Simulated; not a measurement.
# CaZrN: a trial structure relaxed, part 2 of 2

Aim: relax a trial structure of CaZrN and see where it ends.

DFT PBE, scalar-relativistic, plane waves, PAW.

### 4 Relaxation on the finer mesh

input.yaml reads:

```yaml
crystal:
  lattice:
    - [4.22239734, 0.0, 0.0]
    - [-2.11119867, 3.65670336, 0.0]
    - [0.0, 0.0, 3.33156289]
  atoms:
    - { symbol: Ca, position: [0.33333333, 0.66666667, 0.5], spin: 0.27 }
    - { symbol: Zr, position: [0.0, 0.0, 0.5], spin: 0.73 }
    - { symbol: "N", position: [0.66666667, 0.33333333, 0.0] }
basis:
  ecutwfc: 420
kpoints:
  mp_grid: { grid: [12, 12, 14] }
hamiltonian:
  xc: pbe
scf:
  occupations: { method: gaussian, width: 0.1 }
output:
  forces: true
  stress: true
  eigenvalues: true
  populations: true
  write_density: true
  write_potential: true
  elf: true
  volumetric_format: npy
magnetization:
  spin_polarized: true
relax:
  adjacent_minimum: "off"
  f_tol: 0.01
  max_steps: 80
  cell: { stress_tol: 0.05 }
```

Command:

```console
dft run input.yaml --threads 1 --pin off --max-ram 2560MiB --backend cpu --events-out ev --progress --plain --runs-dir out
```

The log of the run:

```text
Warning: RAYON_NUM_THREADS=1 ignored (pool sized by the plan → 1); use --threads N
Engine: dft, x86_64-unknown-linux-gnu
Pseudopotentials: kind: paw
Pseudopotential: Ca, paw, valence charge 10, recommended cutoff 420 eV (normal), Ca.paw
Pseudopotential: Zr, paw, valence charge 12, recommended cutoff 420 eV (normal), Zr.paw
Pseudopotential: N, paw, valence charge 5, recommended cutoff 420 eV (normal), N.paw
Functional definition: PBE
  parameter kappa = 0.804
  parameter beta = 0.06672455060314922
  exchange = pbe_x(kappa = kappa, mu = beta*pi^2/3)
  correlation = pbe_c(beta = beta)
Crystal: 3 atoms, lattice volume = 51.440 Å³
Basis set: ecut = 420 eV, 1001 PW (Γ), exchange–correlation on 60×60×48 points (8 copies of the dense FFT grid, shifted against one another)
Bands: 18, of which v1, the nominal top of the filled ones, is band 14 counted from 1 (13 counted from 0)
Symmetry: 12 space group operations
Space group: P-6m2 (ITA 187), of the structure as read, at distance tolerance 3.7e-5 Å
Magnetic group: BNS 187.209 (UNI 1439), of the structure as read, at distance tolerance 3.7e-5 Å
k-points: 152 of 2016 (time reversal used)
Non-local potential: Ca, projectors of the file, l = 0: 3, l = 1: 2, l = 2: 2
Non-local potential: Zr, projectors of the file, l = 0: 3, l = 1: 2, l = 2: 2, l = 3: 2
Non-local potential: N, projectors of the file, l = 0: 2, l = 1: 2, l = 2: 1
PAW form: soft (Blöchl's): semilocal exchange-correlation on the pseudo side does not see the compensation charge
PAW one-centre angular grid: Ca, 110 points (default); XC on 64 Gauss nodes
PAW one-centre angular grid: Zr, 590 points (default); XC on 64 Gauss nodes
PAW one-centre angular grid: N, 110 points (default); XC on 64 Gauss nodes
Initial density: superposition of atomic densities (chi_scale 0.1, normalization cell, long waves kept (reshape's long-wave potential 0.00 eV rms))
Starting moments: Σ|m| = 1 μB on 2 of 3 sites
Initial wavefunctions: pseudopotential atomic-orbital guess
Functional: x = pbe(κ = 0.804, μ = 0.2195149727645171), c = pbe(β = 0.06672455060314922)
SCF iter   1: F=—  HF=-6381.491714 eV  |F-HF|=—  |Δ(HF+E_count)|=         —  Δρ=8.37e-2 (↑8.37e-2 ↓8.36e-2)  dr2=2.55e1  dr2_m=1.57e-2  M=0.854 μB ∫|m|=0.900 μB  β_m=0.30  ethr=3.10e-3  ⟨swp⟩=6.4  Hψ=32507  notcnv=0
Mixer restart at iter 1: flushing history
preconditioner: auto → none  [metal: Δε(μ)=0.001 eV  Ē_g=4.820 eV  σ=0.100 eV  W_gap=0.00  n_scr=8 (ndim 8)  ℏωp=17.2 eV  f_vac=0.000  D(μ)=4.51/eV (n_scr^D=58)  sad-step TF]
SCF iter   2: F=—  HF=-6378.983620 eV  |F-HF|=—  |Δ(HF+E_count)|=    2.51e0  Δρ=1.93e-2 (↑1.76e-2 ↓1.93e-2)  dr2=1.20e0  dr2_m=1.15e-2  M=0.845 μB ∫|m|=0.887 μB  β_m=0.33  ethr=3.10e-3  ⟨swp⟩=2.8  Hψ=11702  notcnv=0  defer=33
SCF iter   3: F=—  HF=-6378.934039 eV  |F-HF|=—  |Δ(HF+E_count)|=   4.96e-2  Δρ=8.77e-3 (↑8.58e-3 ↓8.77e-3)  dr2=1.14e-1  dr2_m=5.27e-3  M=0.863 μB ∫|m|=0.893 μB  β_m=0.52  ethr=3.10e-3  ⟨swp⟩=2.2  Hψ=8821  notcnv=0  defer=34
SCF iter   4: F=—  HF=-6378.994959 eV  |F-HF|=—  |Δ(HF+E_count)|=         —  Δρ=3.28e-3 (↑2.96e-3 ↓3.28e-3)  dr2=2.59e-2  dr2_m=6.37e-4  M=0.934 μB ∫|m|=0.966 μB  β_m=0.52  ethr=4.21e-4  ⟨swp⟩=2.5  Hψ=9996  notcnv=0  defer=22
Mixer restart at iter 4: flushing history
SCF iter   5: F=—  HF=-6379.000102 eV  |F-HF|=—  |Δ(HF+E_count)|=   5.14e-3  Δρ=6.36e-3 (↑6.36e-3 ↓4.85e-3)  dr2=9.61e-2  dr2_m=1.27e-3  M=0.997 μB ∫|m|=1.042 μB  β_m=0.29  ethr=9.60e-5  ⟨swp⟩=2.1  Hψ=10515  notcnv=0  defer=23  recentre
SCF iter   6: F=—  HF=-6378.992686 eV  |F-HF|=—  |Δ(HF+E_count)|=   7.42e-3  Δρ=1.93e-3 (↑1.63e-3 ↓1.93e-3)  dr2=3.70e-3  dr2_m=7.51e-4  M=0.983 μB ∫|m|=1.021 μB  β_m=0.44  ethr=9.60e-5  ⟨swp⟩=2.1  Hψ=8901  notcnv=0  defer=25
SCF iter   7: F=—  HF=-6378.994979 eV  |F-HF|=—  |Δ(HF+E_count)|=   2.29e-3  Δρ=1.53e-3 (↑1.53e-3 ↓1.29e-3)  dr2=6.08e-4  dr2_m=8.47e-4  M=1.062 μB ∫|m|=1.109 μB  β_m=0.49  ethr=1.37e-5  ⟨swp⟩=2.4  Hψ=8497  notcnv=0  defer=24
SCF iter   8: F=—  HF=-6378.996636 eV  |F-HF|=—  |Δ(HF+E_count)|=   1.66e-3  Δρ=1.45e-3 (↑1.45e-3 ↓1.41e-3)  dr2=1.05e-4  dr2_m=9.52e-4  M=1.147 μB ∫|m|=1.202 μB  β_m=0.74  ethr=2.25e-6  ⟨swp⟩=2.0  Hψ=9006  notcnv=0  defer=24
SCF iter   9: F=—  HF=-6378.998272 eV  |F-HF|=—  |Δ(HF+E_count)|=   1.64e-3  Δρ=1.34e-3 (↑1.34e-3 ↓1.23e-3)  dr2=5.96e-5  dr2_m=7.66e-4  M=1.250 μB ∫|m|=1.316 μB  β_m=0.07  ethr=3.89e-7  ⟨swp⟩=2.0  Hψ=9768  notcnv=0  defer=25
SCF iter  10: F=—  HF=-6378.999235 eV  |F-HF|=—  |Δ(HF+E_count)|=   9.64e-4  Δρ=1.15e-3 (↑1.15e-3 ↓1.09e-3)  dr2=3.11e-5  dr2_m=5.83e-4  M=1.324 μB ∫|m|=1.396 μB  β_m=0.05  ethr=2.21e-7  ⟨swp⟩=2.0  Hψ=10032  notcnv=0  defer=25
SCF iter  11: F=—  HF=-6379.000453 eV  |F-HF|=—  |Δ(HF+E_count)|=   1.22e-3  Δρ=1.10e-3 (↑1.10e-3 ↓1.05e-3)  dr2=2.86e-5  dr2_m=5.35e-4  M=1.416 μB ∫|m|=1.495 μB  β_m=0.12  ethr=1.15e-7  ⟨swp⟩=2.4  Hψ=10072  notcnv=0  defer=26
SCF iter  12: F=—  HF=-6379.005897 eV  |F-HF|=—  |Δ(HF+E_count)|=         —  Δρ=1.38e-3 (↑1.38e-3 ↓9.86e-4)  dr2=3.45e-4  dr2_m=6.08e-4  M=1.857 μB ∫|m|=1.970 μB  β_m=0.38  ethr=1.06e-7  ⟨swp⟩=3.2  Hψ=15077  notcnv=0  defer=28
Mixer restart at iter 12: flushing history
SCF iter  13: F=—  HF=-6379.006378 eV  |F-HF|=—  |Δ(HF+E_count)|=   4.81e-4  Δρ=1.15e-3 (↑1.15e-3 ↓1.03e-3)  dr2=1.48e-4  dr2_m=5.28e-4  M=1.881 μB ∫|m|=1.995 μB  β_m=0.67  ethr=1.06e-7  ⟨swp⟩=2.2  Hψ=10454  notcnv=0  defer=28
SCF iter  14: F=—  HF=-6379.007554 eV  |F-HF|=—  |Δ(HF+E_count)|=   1.18e-3  Δρ=1.11e-3 (↑1.11e-3 ↓9.96e-4)  dr2=5.02e-5  dr2_m=5.07e-4  M=1.925 μB ∫|m|=2.040 μB  β_m=0.52  ethr=1.06e-7  ⟨swp⟩=2.5  Hψ=10215  notcnv=0  defer=28
SCF iter  15: F=—  HF=-6379.008290 eV  |F-HF|=—  |Δ(HF+E_count)|=   7.35e-4  Δρ=9.29e-4 (↑9.29e-4 ↓8.00e-4)  dr2=3.71e-5  dr2_m=3.48e-4  M=1.980 μB ∫|m|=2.098 μB  β_m=0.29  ethr=1.06e-7  ⟨swp⟩=2.2  Hψ=9786  notcnv=0  defer=28
SCF iter  16: F=—  HF=-6379.008885 eV  |F-HF|=—  |Δ(HF+E_count)|=   5.95e-4  Δρ=4.91e-4 (↑4.91e-4 ↓3.81e-4)  dr2=3.55e-5  dr2_m=8.62e-5  M=2.045 μB ∫|m|=2.170 μB  β_m=0.66  ethr=1.06e-7  ⟨swp⟩=2.6  Hψ=10217  notcnv=0  defer=28
SCF iter  17: F=—  HF=-6379.009097 eV  |F-HF|=—  |Δ(HF+E_count)|=   2.12e-4  Δρ=2.33e-4 (↑2.07e-4 ↓2.33e-4)  dr2=3.36e-5  dr2_m=1.84e-5  M=2.106 μB ∫|m|=2.240 μB  β_m=0.60  ethr=1.06e-7  ⟨swp⟩=2.8  Hψ=10303  notcnv=0  defer=28
SCF iter  18: F=—  HF=-6379.009086 eV  |F-HF|=—  |Δ(HF+E_count)|=   1.10e-5  Δρ=1.21e-4 (↑9.33e-5 ↓1.21e-4)  dr2=1.92e-6  dr2_m=5.13e-6  M=2.086 μB ∫|m|=2.218 μB  β_m=0.75  ethr=1.06e-7  ⟨swp⟩=2.0  Hψ=9884  notcnv=0  defer=28
SCF iter  19: F=—  HF=-6379.009103 eV  |F-HF|=—  |Δ(HF+E_count)|=   1.69e-5  Δρ=3.13e-5 (↑1.87e-5 ↓3.13e-5)  dr2=5.32e-7  dr2_m=2.43e-7  M=2.098 μB ∫|m|=2.233 μB  β_m=0.88  ethr=7.13e-9  ⟨swp⟩=2.5  Hψ=9990  notcnv=0  defer=28
SCF iter  20: F=—  HF=-6379.009104 eV  |F-HF|=—  |Δ(HF+E_count)|=   7.28e-7  Δρ=4.47e-6 (↑4.47e-6 ↓4.31e-6)  dr2=2.55e-9  dr2_m=8.23e-9  M=2.098 μB ∫|m|=2.234 μB  β_m=0.88  ethr=1.97e-9  ⟨swp⟩=2.0  Hψ=8242  notcnv=0  defer=28
iter 21 did not close the SCF: its close was put off until two iterations running show no level that it waits for move by more than its bar (scf_convergence_deferred on its scf_iter line)
SCF iter  21: F=-6379.009104 eV  HF=-6379.009104 eV  |F-HF|=7.23e-10  |Δ(HF+E_count)|=   1.30e-8  Δρ=1.44e-6 (↑1.44e-6 ↓1.11e-6)  dr2=5.00e-10  dr2_m=6.87e-10  M=2.098 μB ∫|m|=2.234 μB  β_m=0.91  ethr=9.43e-12  ⟨swp⟩=5.7  Hψ=32259  notcnv=0
iter 22 did not close the SCF: its close was put off until two iterations running show no level that it waits for move by more than its bar (scf_convergence_deferred on its scf_iter line)
SCF iter  22: F=-6379.009104 eV  HF=-6379.009104 eV  |F-HF|=1.82e-11  |Δ(HF+E_count)|=   2.35e-9  Δρ=4.03e-7 (↑3.29e-7 ↓4.03e-7)  dr2=1.22e-10  dr2_m=4.63e-11  M=2.098 μB ∫|m|=2.234 μB  β_m=0.93  ethr=1.85e-12  ⟨swp⟩=4.1  Hψ=26473  notcnv=0
SCF iter  23: F=-6379.009104 eV  HF=-6379.009104 eV  |F-HF|=5.09e-11  |Δ(HF+E_count)|=  1.67e-10  Δρ=1.92e-7 (↑1.66e-7 ↓1.92e-7)  dr2=7.06e-11  dr2_m=5.35e-12  M=2.098 μB ∫|m|=2.234 μB  ethr=1.00e-12  ⟨swp⟩=4.0  Hψ=26558  notcnv=0
SCF 1 converged in 23 iterations: F = -6379.009104 eV  dr2 = 7.06e-11
relax step   1: F+E_penalty+E_count = -6379.00910378 eV  Δ(F+E_penalty+E_count) = +0.000e0 eV  max|allowed force component| = 6.168e-17 eV/Å  Δτ_max = 0.0000 Å  P = +1.285 GPa  Ω = 51.440 Å³  (23 SCF iters, dr2 threshold 1.00e-7 eV, accepted)
[... from here on, the SCF cycles and remarks between the steps are left out, and one step in 2 is shown ...]
relax step   2: F+E_penalty+E_count = -6379.37427278 eV  Δ(F+E_penalty+E_count) = -3.652e-1 eV  max|allowed force component| = 6.476e-17 eV/Å  Δτ_max = 0.0000 Å  P = +0.388 GPa  Ω = 50.816 Å³  energy of the carried Pulay correction = +8.454e-4 eV  (12 SCF iters, dr2 threshold 3.00e-7 eV, accepted)
relax step   4: F+E_penalty+E_count = -6379.65487493 eV  Δ(F+E_penalty+E_count) = -5.722e-2 eV  max|allowed force component| = 4.934e-17 eV/Å  Δτ_max = 0.0000 Å  P = +2.397 GPa  Ω = 48.402 Å³  energy of the carried Pulay correction = +4.011e-3 eV  (17 SCF iters, dr2 threshold 3.00e-7 eV, accepted)
relax step   6: F+E_penalty+E_count = -6379.67438432 eV  Δ(F+E_penalty+E_count) = -3.516e-3 eV  max|allowed force component| = 4.318e-17 eV/Å  Δτ_max = 0.0000 Å  P = +0.085 GPa  Ω = 50.931 Å³  energy of the carried Pulay correction = +9.118e-4 eV  (10 SCF iters, dr2 threshold 3.00e-7 eV, accepted)
relax step   8: F+E_penalty+E_count = -6379.67448189 eV  Δ(F+E_penalty+E_count) = -9.981e-5 eV  max|allowed force component| = 4.626e-17 eV/Å  Δτ_max = 0.0000 Å  P = -0.000 GPa  Ω = 50.972 Å³  energy of the carried Pulay correction = +8.593e-4 eV  (9 SCF iters, dr2 threshold 1.15e-7 eV, accepted)
relax step  10: F+E_penalty+E_count = -6379.68442158 eV  Δ(F+E_penalty+E_count) = -7.619e-5 eV  max|allowed force component| = 4.318e-17 eV/Å  Δτ_max = 0.0000 Å  P = +0.014 GPa  Ω = 51.261 Å³  energy of the carried Pulay correction = -3.354e-4 eV  (9 SCF iters, dr2 threshold 3.00e-7 eV, accepted)
relax step  11: F+E_penalty+E_count = -6379.68477577 eV  Δ(F+E_penalty+E_count) = -3.542e-4 eV  max|allowed force component| = 4.318e-17 eV/Å  Δτ_max = 0.0000 Å  P = +0.024 GPa  Ω = 51.261 Å³  stress off target by 3.40e-2 GPa  SCF on the basis re-selected at this cell (its energy is not comparable with the rows above)  (10 SCF iters)
[... 1 line left out ...]
SCF converged after 10 iterations
Magnetization: 0.4692 μB (13.7346 up, 13.2654 down)
Absolute magnetization: 1.1022 μB (∫|ρ↑−ρ↓|, with the PAW one-centre terms)
Spin contamination: 0.1963 ħ² per cell (⟨S²⟩ above its minimum at these occupations)
Per-site moments (μB) at R_I (Å): [(0.12478825974473412, 1.0850921102498758), (0.32337702097195886, 1.0850921102498758), (-0.3127504617728072, 1.1761896032747958)]
Free energy (F): -6379.684776 eV
Harris-Foulkes:  -6379.684776 eV  (|F-HF|=1.82e-12)
Internal energy: -6379.668746 eV  (E = F + TS)
E sigma→0 (E₀):  -6379.676761 eV
Entropy (-TS):   -0.016029 eV (-5.343 meV/atom)
Fermi energy:    12.233450 eV
--- Per-component energies (eV) ---
  E_band       = -193.549444
  E_kinetic    = 740.768035
  E_local      = -1406.711119  (includes V_loc(G=0)·N_el)
  E_nonlocal   = 194.084756
  E_hartree    = 440.012619
  E_xc         = -358.547549
  E_vxc        = -438.072720  (∫ρ·V_xc dr)
  E_paw        = -3939.323488  (= ΣΔE_a)
  E_vpaw       = -163.643735  (= ΣTr[D̂ρ^β])
  E_aug_tail   = 0.000101  (compensation charges beyond the density's cutoff)
  E_ewald      = -2049.952100
  E_smearing   = -0.016029  (= −TS)
  E_closure    = 0.000000  (closes the sum)
  Σ components = -6379.684776   (vs F -6379.684776, Δ=0.00e0)
--- Forces (eV/Å), atoms counted from 1 ---
  atom   1  Ca     0.00000000    -0.00000000     0.00000000
  atom   2  Zr     0.00000000     0.00000000     0.00000000
  atom   3  N      0.00000000    -0.00000000     0.00000000
  max |Σ_I F_I| component: 9.25e-17 eV/Å
--- Stress (GPa, compression-positive) ---
        0.033974       0.000000      -0.000000
        0.000000       0.033974      -0.000000
       -0.000000      -0.000000       0.005226
  P = ⅓ Tr σ = 0.0244 GPa (0.244 kbar)
--- Band table (eV; the first three rows and the last of 304) ---
  k-point 0 ↑: bands = ["-37.0888", "-29.0953", "-15.4960", "-15.4960", "-14.2114", "-10.2051", "-10.2051", "-9.5050", "-1.0596", "8.9532", "8.9532", "9.6524", "11.5250", "12.9765", "13.3926", "13.3926", "13.5178", "15.2034"]
  k-point 1 ↑: bands = ["-37.0806", "-29.0864", "-15.4876", "-15.4876", "-14.2840", "-10.1971", "-10.1971", "-9.5704", "-1.0111", "8.9953", "8.9953", "9.8856", "11.3688", "12.9604", "13.2756", "13.2756", "13.7775", "14.9075"]
  k-point 2 ↑: bands = ["-37.0577", "-29.0613", "-15.4640", "-15.4640", "-14.4836", "-10.1747", "-10.1747", "-9.7501", "-0.8724", "9.1175", "9.1175", "10.5379", "10.8996", "12.8500", "12.8500", "13.1357", "14.3851", "14.4648"]
  k-point 151 ↓: bands = ["-36.6712", "-28.8230", "-15.3635", "-15.0290", "-14.8573", "-10.6655", "-10.0051", "-9.7926", "-0.5243", "8.2408", "8.8377", "9.4210", "10.6332", "13.2182", "13.3693", "13.8536", "13.9746", "15.0295"]
--- Relaxed structure (9 steps of the walk, 9 accepted, 2 SCFs on fresh bases) ---
  F+E_penalty+E_count = -6379.68477577 eV   max|allowed force component| = 4.318e-17 eV/Å   (the final SCF, on the basis selected at the relaxed cell)
  cell:  # Å, volume = 51.2614 Å³
    - [4.556205250533127, 1.1661811863062838e-33, 0.0]
    - [-2.2781026252665635, 3.94578949181773, 0.0]
    - [0.0, 0.0, 2.851368735211626]
  atoms:
    - { symbol: Ca, position: [0.3333333333333333, 0.6666666666666666, 0.49999999999999994] }
    - { symbol: Zr, position: [2.4892232863879124e-34, 5.383888692690406e-34, 0.49999999999999994] }
    - { symbol: N, position: [0.6666666666666666, 0.3333333333333333, 0.0] }
--- Löwdin populations: 3 sites ---
  site symbol       q [e]    m [muB]
     0     Ca      8.3616     0.0466
     1     Zr     12.1089     0.6463
     2      N      5.8725    -0.3386
  spilling = 0.024336 (of n_electrons = 27.000000)
```

Run time: 4.7 min. Hardware: 1 thread of Intel Xeon 6975P-C (Granite Rapids), shared host; peak memory 0.65 GiB.

Relaxation path:

| step | E - E(step 1) (eV/cell) | largest force component (eV/Å) | pressure (GPa) | volume (Å³) |
| --- | --- | --- | --- | --- |
| 1 | 0.0000 | 0.0000 | 1.28 | 51.44 |
| 2 | -0.3652 | 0.0000 | 0.39 | 50.82 |
| 3 | -0.5886 | 0.0000 | -0.02 | 49.86 |
| 4 | -0.6458 | 0.0000 | 2.40 | 48.40 |
| 5 | -0.6618 | 0.0000 | 1.12 | 49.71 |
| 6 | -0.6653 | 0.0000 | 0.09 | 50.93 |
| 7 | -0.6653 | 0.0000 | -0.07 | 51.02 |
| 8 | -0.6654 | 0.0000 | 0.00 | 50.97 |
| 9 | -0.6752 | 0.0000 | 0.22 | 50.97 |
| 10 | -0.6753 | 0.0000 | 0.01 | 51.26 |
| 11 | -0.6757 | 0.0000 | 0.02 | 51.26 |

Step 1 is the start. Steps 9, 11 each repeat the geometry before them on a plane-wave basis chosen anew, so the energy can jump there without any move.

|  | before | after | change |
| --- | --- | --- | --- |
| a (Å) | 4.222 | 4.556 | +7.9 % |
| b (Å) | 4.222 | 4.556 | +7.9 % |
| c (Å) | 3.332 | 2.851 | -14.4 % |
| volume (Å³/atom) | 17.15 | 17.09 | -0.3 % |
| shortest distance (Å) | 2.438 | 2.631 | +7.9 % |
| space group (0.01 Å) | P-6m2 | P-6m2 | same |

Forces and stress were held to the start's 12 operations: a distortion of lower symmetry was not tested.

Site by site:

```
atom  moment in the atom's sphere (μB)  Löwdin electrons
 Ca1                              0.12              8.36
 Zr2                              0.32             12.11
  N3                             -0.31              5.87
```

The Löwdin counts miss 0.66 of the 27 electrons, which the atomic orbitals do not span, so they are no charges.

Density in a lattice plane of the grid's cell (edges 4.56 and 4.56 Å, at 0.500 of the third edge), which holds Ca and Zr.

Ten even steps from '0' (0.09 e/Å³) to '9' (6.67 e/Å³):
```
555310000000000000013565
543100000000000000013555
321000001222100000012444
100000123443210000011221
000001357775310000000000
000013589975210000000000
000024799963100000000000
000135788641000000000000
000124555310000000000000
000112322100000000000000
000001100000000000000000
000000000000000000000000
000000000000000000000000
000000000000000000000000
000000000000000000000000
112211000000000000000000
344421000000000000000012
555531000000000000000134
556531000000000000001355
456421000000000000012465
```
Columns run along the first of these edges and rows up along the second, over one cell in 24 and 20 even steps from the bottom left corner. Atoms in the plane (fractional): Ca at (0.33, 0.67), Zr at (0.00, 0.00).

ELF in the same plane.

Ten even steps from ' ' (0.03) to '@' (0.84):
```
--**@@@@**--..      ......        ..--##@@@@**--
%%@@%%**--..  ..::==++++==--..    ..==##@@@@%%##
@@%%++::..  ::==##%%%%%%##++::    ..==##@@@@@@@@
**==::    --**%%@@@@@@@@@@##--    ..--++##%%%%##
::..    --##@@@@@@@@@@@@@@##--    ..::--======--
      ::##@@@@@@@@@@@@@@@@**::      ............
    ..++@@@@@@@@@@@@@@@@##==..                  
    --##@@@@@@@@@@@@@@%%==..    ..............  
    --##@@@@@@@@@@@@##==..      ..............  
    --**%%@@@@@@%%**--..      ..............    
    ::==++****++--::        ......    ......    
      ....::....        ......          ....    
                    ........            ......  
  ..........      ..........          ........  
::--======--::..............      ..............
**##%%%%##**--..............    ............::==
@@@@@@@@@@##==::..........................--**%%
%%##%%@@@@%%==::..........  ............--**%%@@
----**@@@@##--....                  ..--**@@@@**
  ::##@@%%++::..                  ..::++%%@@##::
```
Columns run along the first of these edges and rows up along the second, over one cell in 24 and 20 even steps from the bottom left corner. Atoms in the plane (fractional): Ca at (0.33, 0.67), Zr at (0.00, 0.00).

Both are smooth fields of the valence electrons: close to the nuclei they are not physical.

Spin density (up less down) in a lattice plane of the grid's cell (edges 4.56 and 4.56 Å, at 0.500 of the third edge), which holds Ca and Zr.

Values in e/Å³, 12 rows by 12 columns:
```
0.06 0.08 0.07 0.04 0.02 0.02 0.02 0.02 0.04 0.07 0.08 0.06
0.09 0.07 0.05 0.03 0.03 0.04 0.03 0.03 0.05 0.07 0.09 0.11
0.05 0.04 0.03 0.02 0.04 0.04 0.02 0.03 0.04 0.05 0.06 0.06
0.03 0.02 0.03 0.04 0.05 0.04 0.03 0.02 0.03 0.03 0.03 0.03
0.01 0.02 0.04 0.04 0.04 0.04 0.02 0.01 0.01 0.01 0.01 0.01
0.01 0.02 0.03 0.02 0.03 0.02 0.01 0.01 0.00 0.00 0.00 0.01
0.01 0.02 0.03 0.03 0.02 0.01 0.01 0.00 0.00 0.00 0.00 0.01
0.03 0.04 0.05 0.04 0.03 0.01 0.00 0.00 0.00 0.00 0.00 0.01
0.05 0.07 0.07 0.05 0.03 0.01 0.00 0.00 0.00 0.00 0.01 0.03
0.09 0.08 0.09 0.06 0.03 0.01 0.00 0.00 0.00 0.01 0.03 0.06
0.06 0.06 0.11 0.06 0.03 0.01 0.01 0.01 0.01 0.03 0.06 0.11
0.06 0.06 0.09 0.05 0.03 0.01 0.01 0.01 0.03 0.05 0.09 0.06
```
Columns run along the first of these edges and rows up along the second, over one cell in 12 and 12 even steps from the bottom left corner. Atoms in the plane (fractional): Ca at (0.33, 0.67), Zr at (0.00, 0.00).

Maxima of ELF outside the ion cores: 0.84 in the shell around N, 0.6 Å from N; 0.61 between the atoms, 1.9 Å from Ca.

### 5 Results

The summary covers parts 1 to 2.

```
                                                              quantity                                                                       value
                                symmetry at the end (tolerance 0.05 Å)                                                 space group P-6m2 (No. 187)
                                                     conventional cell  a = 4.556 Å, b = 4.556 Å, c = 2.851 Å, α = 90.00°, β = 90.00°, γ = 120.00°
                                                                volume                                                               17.09 Å³/atom
energy over the elements (uncorrected; H, N, O, F and Cl as molecules)                                                               +1.68 eV/atom
                                                       gap on the mesh                                                                none (metal)
                                                          total moment                                                                0.47 μB/cell
```

What this shows: The space group P-6m2 (No. 187) is kept, at nearly the size of the first guess. The formation energy is positive, so the separate elements lie lower. No finished test with a distortion of lower symmetry is shown, so the end may be a saddle point. Other magnetic orders were not searched.
